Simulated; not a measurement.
# HCl: a line through a two-coordinate scan

How does the energy of HCl (Fm-3m, No. 225; 2 atoms in the cell) vary with strain +e along z and -e/2 along x and y, at amplitude of mode 1 (1219i cm⁻¹) = −0.48 Å?

Program: an electronic-structure code. Level of theory: DFT PBEsol, scalar-relativistic, plane waves, PAW. These are calculated values, not measurements.

5 further runs of the same task are left out: 5 set aside as unsound or not needed.

### Step 1. The system as given

It takes space group Fm-3m (No. 225, cubic). Conventional cell: a = 4.443 Å, b = 4.443 Å, c = 4.443 Å, α = 90.00°, β = 90.00°, γ = 90.00°. H (site symmetry m-3m) has 6 Cl at 2.22 Å as nearest neighbours. Cl (site symmetry m-3m) is surrounded by 6 H at 2.22 Å.

As a file:

```cif
data_structure
_symmetry_space_group_name_H-M 'P 1'
_symmetry_Int_Tables_number 1
_cell_length_a 3.1418
_cell_length_b 3.1418
_cell_length_c 3.1418
_cell_angle_alpha 60.000
_cell_angle_beta 60.000
_cell_angle_gamma 60.000
_cell_volume 21.93
loop_
_atom_site_label
_atom_site_type_symbol
_atom_site_fract_x
_atom_site_fract_y
_atom_site_fract_z
_atom_site_occupancy
H1 H 0.00000 0.00000 0.00000 1
Cl1 Cl 0.50000 0.50000 0.50000 1
```

This cell was relaxed beforehand with the same method: volume 10.96 Å³/atom, gap on the mesh none (metal).

### Step 2. What is varied

The energy is mapped over a normal mode and a strain (zone-centre modes of the cell shown) (x along [1 0 0], y along [0 1 0], z along [0 0 1] of the conventional cell).

The axes are (1) amplitude of mode 1 (1219i cm⁻¹), largest displacement in the unstrained cell: 11 values from −0.60 Å; (2) strain +e along z and -e/2 along x and y: 7 values from −7.00 %.

Nothing else is relaxed (the pattern is fixed in fractional coordinates). Energies count from the relaxed high-symmetry cell. Points are written as (first, second).

The modes come from a phonon run on the reference cell, made beforehand.

The patterns, per unit of each coordinate (Å):

```
atom      x1     y1     z1
  H1   1.000  0.000  0.000
 Cl2  -0.028  0.000  0.000
```

### Step 3. Grid point (−0.48 Å, −7.00 %)

Contents of input.yaml:

```yaml
crystal:
  lattice:
    - [0.0, 2.2993186045, 2.0660543983]
    - [2.2993186045, 0.0, 2.0660543983]
    - [2.2993186045, 2.2993186045, 0.0]
  atoms:
    - { symbol: H, position: [0.1080320054, -0.1080320054, -0.1080320054] }
    - { symbol: Cl, position: [0.4969281732, 0.5030718268, 0.5030718268] }
basis:
  ecutwfc: 520.0
kpoints:
  mp_grid: { grid: [18, 18, 18] }
hamiltonian:
  xc: pbesol
scf:
  occupations: { method: fermi_dirac, width: 0.05 }
output:
  forces: true
  stress: true
  eigenvalues: true
```

The run is started by

```bash
dft run input.yaml --threads 1 --pin off --max-ram 2048MiB --backend cpu --events-out ev --progress --plain --runs-dir out
```

Output:

```text
Warning: RAYON_NUM_THREADS=1 ignored (pool sized by the plan → 1); use --threads N
Engine: dft, aarch64-unknown-linux-gnu
Pseudopotentials: kind: paw
Pseudopotential: H, paw, valence charge 1, recommended cutoff 420 eV (normal), H.paw
Pseudopotential: Cl, paw, valence charge 7, recommended cutoff 420 eV (normal), Cl.paw
Functional definition: PBEsol
  exchange = pbesol_x
  correlation = pbesol_c
Crystal: 2 atoms, lattice volume = 21.846 Å³
Basis set: ecut = 520 eV, 603 PW (Γ), exchange–correlation on 48×48×50 points (8 copies of the dense FFT grid, shifted against one another)
Bands: 8, of which v1, the nominal top of the filled ones, is band 4 counted from 1 (3 counted from 0)
Symmetry: 4 space group operations
Space group: Fmm2 (ITA 42), of the structure as read, at distance tolerance 2.8e-5 Å
k-points: 865 of 5832 (time reversal used)
Non-local potential: H, projectors of the file, l = 0: 2, l = 1: 1
Non-local potential: Cl, projectors of the file, l = 0: 2, l = 1: 2, l = 2: 2
PAW form: soft (Blöchl's): semilocal exchange-correlation on the pseudo side does not see the compensation charge
PAW frozen core: Cl, regenerated for the run's functional, and the local potential with it (the file was generated under x = pbe(κ = 0.804, μ = 0.2195149727645171), c = pbe(β = 0.06672455060314922))
PAW one-centre angular grid: H, 110 points (default); XC on 64 Gauss nodes
PAW one-centre angular grid: Cl, 110 points (default); XC on 64 Gauss nodes
Initial density: superposition of atomic densities (neutral atoms: chi_scale 0, normalization atom), corrected by the library's trained network
Initial wavefunctions: pseudopotential atomic-orbital guess
Functional: x = pbesol(κ = 0.804, μ = 0.12345679012345678), c = pbesol(β = 0.046)
SCF iter   1: F=—  HF=-1075.864688 eV  |F-HF|=—  |Δ(HF+E_count)|=         —  Δρ=4.96e-3  dr2=3.58e-3  ethr=1.77e-3  ⟨swp⟩=6.3  Hψ=56867  notcnv=0
preconditioner: auto → none  [metal: Δε(μ)=0.122 eV  Ē_g=15.528 eV  σ=0.050 eV  W_gap=0.47  n_scr=0 (ndim 8)  ℏωp=22.5 eV  f_vac=0.000  D(μ)=0.01/eV (n_scr^D=0)]
SCF iter   2: F=—  HF=-1075.864642 eV  |F-HF|=—  |Δ(HF+E_count)|=   4.58e-5  Δρ=1.92e-3  dr2=4.95e-4  ethr=4.47e-5  ⟨swp⟩=1.1  Hψ=14010  notcnv=0
SCF iter   3: F=—  HF=-1075.864845 eV  |F-HF|=—  |Δ(HF+E_count)|=   2.03e-4  Δρ=7.33e-4  dr2=7.74e-5  ethr=6.19e-6  ⟨swp⟩=2.7  Hψ=10590  notcnv=0
SCF iter   4: F=—  HF=-1075.864864 eV  |F-HF|=—  |Δ(HF+E_count)|=   1.93e-5  Δρ=1.80e-4  dr2=3.00e-6  ethr=9.67e-7  ⟨swp⟩=1.2  Hψ=7466  notcnv=0
SCF iter   5: F=—  HF=-1075.864867 eV  |F-HF|=—  |Δ(HF+E_count)|=   3.51e-6  Δρ=2.75e-5  dr2=2.02e-7  ethr=3.75e-8  ⟨swp⟩=2.0  Hψ=10302  notcnv=0
SCF iter   6: F=-1075.864867 eV  HF=-1075.864867 eV  |F-HF|=8.26e-9  |Δ(HF+E_count)|=   5.61e-8  Δρ=6.59e-6  dr2=1.21e-8  ethr=1.25e-9  ⟨swp⟩=4.0  Hψ=20178  notcnv=0
SCF 1 converged in 6 iterations: F = -1075.864867 eV  dr2 = 1.21e-8
SCF converged after 6 iterations
Free energy (F): -1075.864867 eV
Harris-Foulkes:  -1075.864867 eV  (|F-HF|=8.26e-9)
Internal energy: -1075.864703 eV  (E = F + TS)
E sigma→0 (E₀):  -1075.864785 eV
Entropy (-TS):   -0.000164 eV (-0.082 meV/atom)
Fermi energy:    5.170148 eV
--- Per-component energies (eV) ---
  E_band       = -8.082239
  E_kinetic    = 171.532075
  E_local      = -175.037531  (includes V_loc(G=0)·N_el)
  E_nonlocal   = 30.177801
  E_hartree    = 47.157905
  E_xc         = -113.892614
  E_vxc        = -131.757696  (∫ρ·V_xc dr)
  E_paw        = -641.796586  (= ΣΔE_a)
  E_vpaw       = 2.686517  (= ΣTr[D̂ρ^β])
  E_aug_tail   = -0.000137  (compensation charges beyond the density's cutoff)
  E_ewald      = -394.084048
  E_core_change = 0.078432  (= ΣΔE_core)
  E_smearing   = -0.000164  (= −TS)
  E_closure    = -0.000000  (closes the sum)
  Σ components = -1075.864867   (vs F -1075.864867, Δ=0.00e0)
--- Forces (eV/Å), atoms counted from 1 ---
  atom   1  H     -2.11265862     0.00000000     0.00000000
  atom   2  Cl     2.11267917     0.00000000    -0.00000000
  max |Σ_I F_I| component: 2.05e-5 eV/Å
--- Stress (GPa, compression-positive) ---
      -10.376067       0.000000      -0.000000
        0.000000      12.703453       0.000000
       -0.000000       0.000000       4.709251
  P = ⅓ Tr σ = 2.3455 GPa (23.455 kbar)
--- Band table (eV; the first three rows and the last of 865) ---
  k-point 0: bands = ["-11.5518", "4.0022", "4.8373", "5.0905", "7.0999", "16.3720", "17.0571", "17.5499"]
  k-point 1: bands = ["-11.5070", "3.7642", "4.7160", "5.0158", "7.3925", "16.3581", "17.0247", "17.4826"]
  k-point 2: bands = ["-11.3743", "3.0492", "4.5372", "4.9318", "7.9535", "16.0989", "16.8827", "17.5453"]
  k-point 864: bands = ["-8.5933", "0.1230", "0.7657", "2.6529", "5.1328", "11.7604", "21.0128", "23.6107"]
```

Run time: 12 s. Hardware: 1 thread of Arm Neoverse V2, shared host; peak memory 0.57 GiB.

Energy on the map's scale: −0.58 eV.

### Step 4. Grid point (−0.48 Å, −4.67 %)

Edit input.yaml of step 3 so:

```diff
@@ -2,5 +2,5 @@
   lattice:
-    - [0.0, 2.2993186045, 2.0660543983]
-    - [2.2993186045, 0.0, 2.0660543983]
-    - [2.2993186045, 2.2993186045, 0.0]
+    - [0.0, 2.2734373854, 2.1178168364]
+    - [2.2734373854, 0.0, 2.1178168364]
+    - [2.2734373854, 2.2734373854, 0.0]
   atoms:
```

The run is started by

```bash
dft run input.yaml --threads 1 --pin off --max-ram 2048MiB --backend cpu --events-out ev --progress --plain --runs-dir out
```

Output:

```text
Warning: RAYON_NUM_THREADS=1 ignored (pool sized by the plan → 1); use --threads N
[... 7 set-up lines as earlier in the session ...]
Crystal: 2 atoms, lattice volume = 21.892 Å³
Basis set: ecut = 520 eV, 583 PW (Γ), exchange–correlation on 48×48×48 points (8 copies of the dense FFT grid, shifted against one another)
Bands: 8, of which v1, the nominal top of the filled ones, is band 4 counted from 1 (3 counted from 0)
[... 2 set-up lines as earlier in the session ...]
k-points: 865 of 5832 (time reversal used)
[... 9 set-up lines as earlier in the session ...]
SCF iter   1: F=—  HF=-1075.883040 eV  |F-HF|=—  |Δ(HF+E_count)|=         —  Δρ=4.84e-3  dr2=3.37e-3  ethr=1.77e-3  ⟨swp⟩=6.2  Hψ=56881  notcnv=0
preconditioner: auto → none  [insulator: Δε(μ)=0.149 eV  Ē_g=15.515 eV  σ=0.050 eV  W_gap=0.51  n_scr=0 (ndim 8)  ℏωp=22.4 eV  f_vac=0.000  D(μ)=0.01/eV (n_scr^D=0)  ε∞_Penn≈3.1]
SCF iter   2: F=—  HF=-1075.883020 eV  |F-HF|=—  |Δ(HF+E_count)|=   2.04e-5  Δρ=1.89e-3  dr2=4.79e-4  ethr=4.21e-5  ⟨swp⟩=1.1  Hψ=14077  notcnv=0
SCF iter   3: F=—  HF=-1075.883232 eV  |F-HF|=—  |Δ(HF+E_count)|=   2.12e-4  Δρ=7.15e-4  dr2=8.26e-5  ethr=5.99e-6  ⟨swp⟩=2.7  Hψ=10521  notcnv=0
SCF iter   4: F=—  HF=-1075.883242 eV  |F-HF|=—  |Δ(HF+E_count)|=   9.63e-6  Δρ=1.88e-4  dr2=3.37e-6  ethr=1.03e-6  ⟨swp⟩=1.7  Hψ=8499  notcnv=0
SCF iter   5: F=—  HF=-1075.883246 eV  |F-HF|=—  |Δ(HF+E_count)|=   3.93e-6  Δρ=3.15e-5  dr2=2.71e-7  ethr=4.22e-8  ⟨swp⟩=2.0  Hψ=10284  notcnv=0
SCF iter   6: F=-1075.883246 eV  HF=-1075.883246 eV  |F-HF|=1.55e-8  |Δ(HF+E_count)|=   7.56e-8  Δρ=9.00e-6  dr2=2.23e-8  ethr=1.25e-9  ⟨swp⟩=4.0  Hψ=20272  notcnv=0
SCF 1 converged in 6 iterations: F = -1075.883246 eV  dr2 = 2.23e-8
SCF converged after 6 iterations
Free energy (F): -1075.883246 eV
Harris-Foulkes:  -1075.883246 eV  (|F-HF|=1.55e-8)
Internal energy: -1075.883124 eV  (E = F + TS)
E sigma→0 (E₀):  -1075.883185 eV
Entropy (-TS):   -0.000122 eV (-0.061 meV/atom)
Fermi energy:    5.155596 eV
--- Per-component energies (eV) ---
  E_band       = -8.230107
  E_kinetic    = 171.510088
  E_local      = -175.358620  (includes V_loc(G=0)·N_el)
  E_nonlocal   = 30.178117
  E_hartree    = 47.247267
  E_xc         = -113.877009
  E_vxc        = -131.736570  (∫ρ·V_xc dr)
  E_paw        = -641.800439  (= ΣΔE_a)
  E_vpaw       = 2.681257  (= ΣTr[D̂ρ^β])
  E_aug_tail   = -0.000135  (compensation charges beyond the density's cutoff)
  E_ewald      = -393.860826
  E_core_change = 0.078432  (= ΣΔE_core)
  E_smearing   = -0.000122  (= −TS)
  E_closure    = -0.000000  (closes the sum)
  Σ components = -1075.883246   (vs F -1075.883246, Δ=0.00e0)
--- Forces (eV/Å), atoms counted from 1 ---
  atom   1  H     -2.30455929     0.00000000     0.00000000
  atom   2  Cl     2.30459118     0.00000000     0.00000000
  max |Σ_I F_I| component: 3.19e-5 eV/Å
--- Stress (GPa, compression-positive) ---
      -12.066370       0.000000       0.000000
        0.000000      11.613271       0.000000
        0.000000       0.000000       6.934518
  P = ⅓ Tr σ = 2.1605 GPa (21.605 kbar)
--- Band table (eV; the first three rows and the last of 865) ---
  k-point 0: bands = ["-11.5565", "3.8548", "4.8879", "5.0369", "7.1464", "16.4323", "17.0951", "17.2214"]
  k-point 1: bands = ["-11.5120", "3.6393", "4.7459", "4.9737", "7.4281", "16.4118", "17.0193", "17.2509"]
  k-point 2: bands = ["-11.3805", "2.9738", "4.5227", "4.9060", "7.9750", "16.1216", "16.9247", "17.3953"]
  k-point 864: bands = ["-8.7441", "0.0224", "0.9103", "2.7774", "5.2233", "11.8801", "21.0521", "23.2553"]
```

Run time: 12 s. Hardware: 1 thread of Arm Neoverse V2, shared host; peak memory 0.57 GiB.

On the map this point reads −0.60 eV.

### Step 5. Grid point (−0.48 Å, −2.33 %)

Edit input.yaml of step 4 so:

```diff
@@ -2,5 +2,5 @@
   lattice:
-    - [0.0, 2.2734373854, 2.1178168364]
-    - [2.2734373854, 0.0, 2.1178168364]
-    - [2.2734373854, 2.2734373854, 0.0]
+    - [0.0, 2.2474450882, 2.1698014309]
+    - [2.2474450882, 0.0, 2.1698014309]
+    - [2.2474450882, 2.2474450882, 0.0]
   atoms:
```

The run is started by

```bash
dft run input.yaml --threads 1 --pin off --max-ram 2048MiB --backend cpu --events-out ev --progress --plain --runs-dir out
```

Output:

```text
[... 30 lines left out ...]
SCF 1 converged in 6 iterations: F = -1075.911858 eV  dr2 = 2.79e-8
SCF converged after 6 iterations
Free energy (F): -1075.911858 eV
Harris-Foulkes:  -1075.911858 eV  (|F-HF|=1.96e-8)
Internal energy: -1075.911728 eV  (E = F + TS)
E sigma→0 (E₀):  -1075.911793 eV
Entropy (-TS):   -0.000130 eV (-0.065 meV/atom)
Fermi energy:    5.129356 eV
--- Per-component energies (eV) ---
  E_band       = -8.366918
  E_kinetic    = 171.534943
  E_local      = -175.703306  (includes V_loc(G=0)·N_el)
  E_nonlocal   = 30.182679
  E_hartree    = 47.342459
  E_xc         = -113.880486
  E_vxc        = -131.740500  (∫ρ·V_xc dr)
  E_paw        = -641.806873  (= ΣΔE_a)
  E_vpaw       = 2.673121  (= ΣTr[D̂ρ^β])
  E_aug_tail   = -0.000132  (compensation charges beyond the density's cutoff)
  E_ewald      = -393.659444
  E_core_change = 0.078432  (= ΣΔE_core)
  E_smearing   = -0.000130  (= −TS)
  E_closure    = -0.000000  (closes the sum)
  Σ components = -1075.911858   (vs F -1075.911858, Δ=0.00e0)
--- Forces (eV/Å), atoms counted from 1 ---
  atom   1  H     -2.46389074     0.00000000     0.00000000
  atom   2  Cl     2.46392983     0.00000000     0.00000000
  max |Σ_I F_I| component: 3.91e-5 eV/Å
--- Stress (GPa, compression-positive) ---
      -13.231129       0.000000       0.000000
        0.000000      10.742418       0.000000
        0.000000       0.000000       8.795526
  P = ⅓ Tr σ = 2.1023 GPa (21.023 kbar)
--- Band table (eV; the first three rows and the last of 865) ---
  k-point 0: bands = ["-11.5646", "3.7291", "4.9318", "4.9944", "7.2122", "16.5266", "16.9216", "17.1678"]
  k-point 1: bands = ["-11.5204", "3.5282", "4.7682", "4.9497", "7.4846", "16.4874", "16.8809", "17.2025"]
  k-point 2: bands = ["-11.3896", "2.9006", "4.5150", "4.8908", "8.0207", "16.1383", "16.9388", "17.3095"]
  k-point 864: bands = ["-8.9041", "-0.0631", "1.0624", "2.9091", "5.3448", "12.0070", "21.1233", "22.8997"]
```

Run time: 13 s. Hardware: 1 thread of Arm Neoverse V2, shared host; peak memory 0.57 GiB.

Energy on the map's scale: −0.63 eV.

### Step 6. Point (−0.48 Å, 0.00 %)

Edit input.yaml of step 5 so:

```diff
@@ -2,5 +2,5 @@
   lattice:
-    - [0.0, 2.2474450882, 2.1698014309]
-    - [2.2474450882, 0.0, 2.1698014309]
-    - [2.2474450882, 2.2474450882, 0.0]
+    - [0.0, 2.2215638691, 2.2215638691]
+    - [2.2215638691, 0.0, 2.2215638691]
+    - [2.2215638691, 2.2215638691, 0.0]
   atoms:
```

The run is started by

```bash
dft run input.yaml --threads 1 --pin off --max-ram 2048MiB --backend cpu --events-out ev --progress --plain --runs-dir out
```

Output:

```text
[... 30 lines left out ...]
SCF 1 converged in 6 iterations: F = -1075.947566 eV  dr2 = 2.90e-8
SCF converged after 6 iterations
Free energy (F): -1075.947566 eV
Harris-Foulkes:  -1075.947566 eV  (|F-HF|=2.06e-8)
Internal energy: -1075.947402 eV  (E = F + TS)
E sigma→0 (E₀):  -1075.947484 eV
Entropy (-TS):   -0.000164 eV (-0.082 meV/atom)
Fermi energy:    5.107331 eV
--- Per-component energies (eV) ---
  E_band       = -8.488012
  E_kinetic    = 171.607498
  E_local      = -176.079890  (includes V_loc(G=0)·N_el)
  E_nonlocal   = 30.191804
  E_hartree    = 47.449082
  E_xc         = -113.903318
  E_vxc        = -131.769790  (∫ρ·V_xc dr)
  E_paw        = -641.815278  (= ΣΔE_a)
  E_vpaw       = 2.662990  (= ΣTr[D̂ρ^β])
  E_aug_tail   = -0.000150  (compensation charges beyond the density's cutoff)
  E_ewald      = -393.475581
  E_core_change = 0.078432  (= ΣΔE_core)
  E_smearing   = -0.000164  (= −TS)
  E_closure    = 0.000000  (closes the sum)
  Σ components = -1075.947566   (vs F -1075.947566, Δ=0.00e0)
--- Forces (eV/Å), atoms counted from 1 ---
  atom   1  H     -2.58854524    -0.00000000     0.00000000
  atom   2  Cl     2.58858605    -0.00000000     0.00000000
  max |Σ_I F_I| component: 4.08e-5 eV/Å
--- Stress (GPa, compression-positive) ---
      -13.797910       0.000000       0.000000
        0.000000      10.191369       0.000000
        0.000000       0.000000      10.191369
  P = ⅓ Tr σ = 2.1949 GPa (21.949 kbar)
--- Band table (eV; the first three rows and the last of 480) ---
  k-point 0: bands = ["-11.5762", "3.6265", "4.9651", "4.9651", "7.2964", "16.6518", "16.6518", "17.2724"]
  k-point 1: bands = ["-11.5321", "3.4351", "4.7785", "4.9435", "7.5608", "16.5343", "16.7224", "17.2818"]
  k-point 2: bands = ["-11.4017", "2.8344", "4.5126", "4.8828", "8.0893", "16.1420", "16.8941", "17.3342"]
  k-point 479: bands = ["-8.9840", "0.0275", "0.8848", "1.4016", "8.2677", "15.6815", "16.4123", "17.1893"]
```

It took 6.9 s on 1 thread of Arm Neoverse V2, shared host; peak memory 0.43 GiB.

On the map this point reads −0.67 eV.

### Step 7. Grid point (−0.48 Å, 2.33 %)

Edit input.yaml of step 6 so:

```diff
@@ -2,5 +2,5 @@
   lattice:
-    - [0.0, 2.2215638691, 2.2215638691]
-    - [2.2215638691, 0.0, 2.2215638691]
-    - [2.2215638691, 2.2215638691, 0.0]
+    - [0.0, 2.19568265, 2.2733263073]
+    - [2.19568265, 0.0, 2.2733263073]
+    - [2.19568265, 2.19568265, 0.0]
   atoms:
```

The run is started by

```bash
dft run input.yaml --threads 1 --pin off --max-ram 2048MiB --backend cpu --events-out ev --progress --plain --runs-dir out
```

Output:

```text
Warning: RAYON_NUM_THREADS=1 ignored (pool sized by the plan → 1); use --threads N
[... 7 set-up lines as earlier in the session ...]
Crystal: 2 atoms, lattice volume = 21.920 Å³
Basis set: ecut = 520 eV, 577 PW (Γ), exchange–correlation on 48×48×48 points (8 copies of the dense FFT grid, shifted against one another)
Bands: 8, of which v1, the nominal top of the filled ones, is band 4 counted from 1 (3 counted from 0)
[... 2 set-up lines as earlier in the session ...]
k-points: 865 of 5832 (time reversal used)
[... 9 set-up lines as earlier in the session ...]
SCF iter   1: F=—  HF=-1075.986936 eV  |F-HF|=—  |Δ(HF+E_count)|=         —  Δρ=4.44e-3  dr2=2.73e-3  ethr=1.77e-3  ⟨swp⟩=6.2  Hψ=56990  notcnv=0
preconditioner: auto → none  [insulator: Δε(μ)=0.213 eV  Ē_g=15.567 eV  σ=0.050 eV  W_gap=0.79  n_scr=0 (ndim 8)  ℏωp=22.4 eV  f_vac=0.000  D(μ)=0.02/eV (n_scr^D=0)  ε∞_Penn≈3.1]
SCF iter   2: F=—  HF=-1075.987014 eV  |F-HF|=—  |Δ(HF+E_count)|=   7.76e-5  Δρ=1.74e-3  dr2=3.84e-4  ethr=3.41e-5  ⟨swp⟩=1.2  Hψ=14285  notcnv=0
SCF iter   3: F=—  HF=-1075.987257 eV  |F-HF|=—  |Δ(HF+E_count)|=   2.43e-4  Δρ=5.73e-4  dr2=6.35e-5  ethr=4.80e-6  ⟨swp⟩=2.6  Hψ=10499  notcnv=0
SCF iter   4: F=—  HF=-1075.987248 eV  |F-HF|=—  |Δ(HF+E_count)|=   8.76e-6  Δρ=1.80e-4  dr2=2.84e-6  ethr=7.93e-7  ⟨swp⟩=2.0  Hψ=9211  notcnv=0
SCF iter   5: F=—  HF=-1075.987253 eV  |F-HF|=—  |Δ(HF+E_count)|=   4.30e-6  Δρ=3.49e-5  dr2=3.17e-7  ethr=3.55e-8  ⟨swp⟩=2.3  Hψ=10646  notcnv=0
SCF iter   6: F=-1075.987252 eV  HF=-1075.987252 eV  |F-HF|=1.40e-8  |Δ(HF+E_count)|=   9.66e-8  Δρ=8.63e-6  dr2=1.97e-8  ethr=1.25e-9  ⟨swp⟩=4.0  Hψ=20556  notcnv=0
SCF 1 converged in 6 iterations: F = -1075.987252 eV  dr2 = 1.97e-8
SCF converged after 6 iterations
Free energy (F): -1075.987252 eV
Harris-Foulkes:  -1075.987252 eV  (|F-HF|=1.40e-8)
Internal energy: -1075.987051 eV  (E = F + TS)
E sigma→0 (E₀):  -1075.987152 eV
Entropy (-TS):   -0.000201 eV (-0.101 meV/atom)
Fermi energy:    5.091804 eV
--- Per-component energies (eV) ---
  E_band       = -8.589369
  E_kinetic    = 171.729883
  E_local      = -176.505420  (includes V_loc(G=0)·N_el)
  E_nonlocal   = 30.205971
  E_hartree    = 47.576402
  E_xc         = -113.945956
  E_vxc        = -131.824972  (∫ρ·V_xc dr)
  E_paw        = -641.825311  (= ΣΔE_a)
  E_vpaw       = 2.651422  (= ΣTr[D̂ρ^β])
  E_aug_tail   = -0.000145  (compensation charges beyond the density's cutoff)
  E_ewald      = -393.300907
  E_core_change = 0.078432  (= ΣΔE_core)
  E_smearing   = -0.000201  (= −TS)
  E_closure    = -0.000000  (closes the sum)
  Σ components = -1075.987252   (vs F -1075.987252, Δ=0.00e0)
--- Forces (eV/Å), atoms counted from 1 ---
  atom   1  H     -2.68052392     0.00000000     0.00000000
  atom   2  Cl     2.68055694     0.00000000     0.00000000
  max |Σ_I F_I| component: 3.30e-5 eV/Å
--- Stress (GPa, compression-positive) ---
      -13.739571       0.000000       0.000000
        0.000000      10.032879       0.000000
        0.000000       0.000000      11.103420
  P = ⅓ Tr σ = 2.4656 GPa (24.656 kbar)
--- Band table (eV; the first three rows and the last of 865) ---
  k-point 0: bands = ["-11.5914", "3.5466", "4.9501", "4.9851", "7.3996", "16.4094", "16.8065", "17.4076"]
  k-point 1: bands = ["-11.5473", "3.3610", "4.7829", "4.9462", "7.6572", "16.3953", "16.7828", "17.4033"]
  k-point 2: bands = ["-11.4168", "2.7781", "4.5158", "4.8778", "8.1807", "16.1259", "16.8251", "17.4347"]
  k-point 864: bands = ["-9.2395", "-0.1931", "1.3821", "3.1930", "5.6678", "12.2777", "21.3545", "22.2270"]
```

Run time: 13 s. Hardware: 1 thread of Arm Neoverse V2, shared host; peak memory 0.57 GiB.

Energy on the map's scale: −0.70 eV.

[end of part 1 of 2]
